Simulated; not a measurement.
**LaSi3Rh: from the listed structure to its properties**

The task, for LaSi3Rh: find the equilibrium cell and compute bands, density of states and charges.

Computed with an electronic-structure code (DFT LDA, scalar-relativistic, plane waves, PAW, unless a step's input says otherwise).

## 1. The system as given

The structure is tetragonal, space group I4mm (No. 107). The conventional cell has a = 4.270 Å, b = 4.270 Å, c = 9.869 Å, α = 90.00°, β = 90.00°, γ = 90.00°. Around La (site symmetry 4mm) lie 12 Si at 3.14 to 3.36 Å and 5 Rh at 3.38 to 3.40 Å. Si (site symmetry 4mm) has 1 Rh at 2.39 Å and 4 Si at 2.60 Å and 4 La at 3.14 Å as nearest neighbours. Si (site symmetry 2mm) is surrounded by 2 Rh at 2.38 Å and 2 Si at 2.60 Å and 4 La at 3.17 to 3.36 Å. Rh (site symmetry 4mm) has 5 Si at 2.38 to 2.39 Å as nearest neighbours.

Coordinates:

```
La Si Rh
1.0
    -2.13487    2.13487    4.93463
     2.13487   -2.13487    4.93463
     2.13487    2.13487   -4.93463
La Si Rh
1 3 1
Cartesian
  0.0000 0.0000 9.8643
  0.0000 0.0000 4.0655
  2.1349 0.0000 2.5859
  0.0000 2.1349 2.5859
  0.0000 0.0000 6.4597
```

The structure comes from the Materials Project (structure only).

(A quick probe on a coarse mesh, which set the mesh and smearing, is not shown.)

## 3. The relaxation

Input file input.yaml:

```yaml
crystal:
  lattice:
    - [-2.13486789, 2.13486789, 4.93463177]
    - [2.13486789, -2.13486789, 4.93463177]
    - [2.13486789, 2.13486789, -4.93463177]
  atoms:
    - { symbol: La, position: [0.99949889, 0.99949889, 0.0] }
    - { symbol: Si, position: [0.41193168, 0.41193168, 0.0] }
    - { symbol: Si, position: [0.26201892, 0.76201892, 0.5] }
    - { symbol: Si, position: [0.76201892, 0.26201892, 0.5] }
    - { symbol: Rh, position: [0.65453058, 0.65453058, 0.0] }
basis:
  ecutwfc: 420
kpoints:
  mp_grid: { grid: [12, 12, 12] }
hamiltonian:
  xc: lda
scf:
  occupations: { method: gaussian, width: 0.1 }
output:
  forces: true
  stress: true
  eigenvalues: true
relax:
  adjacent_minimum: "off"
  f_tol: 0.005
  max_steps: 80
  cell: { stress_tol: 0.05 }
```

Launch:

```sh
dft run input.yaml --threads 2 --pin off --max-ram 5120MiB --backend cpu --events-out ev --progress --plain --runs-dir out
```

The session goes on with these runs: static run: bands, density of states and charges.

Before running it: what results should come out? Wanted: relaxed cell; volume; gap; states at the Fermi level; Bader charges.

As calculated:

| quantity | value |
| --- | --- |
| relaxed cell (conventional) | a = 4.214 Å, b = 4.214 Å, c = 9.735 Å, α = 90.00°, β = 90.00°, γ = 90.00° |
| space group (0.01 Å) | I4mm (No. 107) |
| volume | 17.29 Å³/atom |
| gap | none (metal) |
| states at the Fermi level | 2.01 per eV per cell |
| Bader charges | La +1.37, Si -0.29 to +0.21, Rh -1.49 e |

The relaxed volume is 3.9 % smaller than at the start. Measured lattice constant a of LaSi3Rh: 4.2694 Å (300 K; powder; “Specific heat and \muSR study on the noncentrosymmetric superconductor LaRhSi3”, 2011, arxiv:1108.0193). This calculation gives 4.214 Å (-1.3 %). A measured lattice constant c of LaSi3Rh is 9.8357 Å (300 K; powder; “Specific heat and \muSR study on the noncentrosymmetric superconductor LaRhSi3”, 2011, arxiv:1108.0193); the calculated 9.735 Å misses it by -1.0 %. That is the cell relaxed with LDA, without thermal expansion or zero-point motion. It comes out metallic. Of the projected weight within 0.25 eV of the Fermi level, the largest part is Si 3p (44 %) and La 5d (19 %). Bader charges reach 1.5 e, so charge transfer in this metal is strong. Spin-orbit coupling is left out, which matters for the bands of La.

**Sources of the measured values.**

LaRhSi₃: measured structural, superconducting and electronic properties

These values refer to the non-centrosymmetric tetragonal phase of LaRhSi₃, space group I4mm, with the BaNiSn₃ structure. Rietveld refinement of X-ray data from a powdered, arc-melted and annealed sample gave a = 4.2694 ± 0.0003 Å and c = 9.8357 ± 0.0010 Å at room temperature [1]. Thermal expansion and zero-point motion make this cell larger than a static one, by roughly a few tenths of a percent in length.

Polycrystalline material made in the same way becomes superconducting at 2.16 ± 0.08 K in zero field, as seen in magnetic susceptibility, resistivity and specific heat [1]. The normal-state specific heat gives an electronic coefficient of 6.04 mJ/(mol K²) per formula unit [1]. The T³ term, fitted between 2.25 and 7 K, corresponds to a Debye temperature of 357 K, counting all atoms in the formula unit [1].

De Haas–van Alphen work on single crystals, quoted from earlier studies, found effective masses up to 1.6 mₑ [1].

The least direct value is the electron-phonon coupling, λ ≈ 0.5, obtained from the transition and Debye temperatures by McMillan's formula with an assumed μ* = 0.13; the source concludes that coupling is weak [1]. A λ of this size would raise the electronic coefficient about 1.5-fold above the bare band value.

Sources

[1] "Specific heat and $\mu$SR study on the noncentrosymmetric superconductor LaRhSi3" (2011, arXiv:1108.0193)

From “Specific heat and \muSR study on the noncentrosymmetric superconductor LaRhSi3”, 2011, arxiv:1108.0193, for a powder of LaSi3Rh at 300 K: lattice constant a 4.2694 ± 0.0003 Å; lattice constant c 9.8357 ± 0.001 Å.

Wall time of the runs with 5 atoms in the input: LDA single point (2 runs), 2.7 to 62 s each; LDA cell relaxation, 80 s. They ran on 2 threads of Intel Xeon 6975P-C (Granite Rapids). Each time covers all that its run computed. The hosts were shared, so the times are rough. The program was a development build.
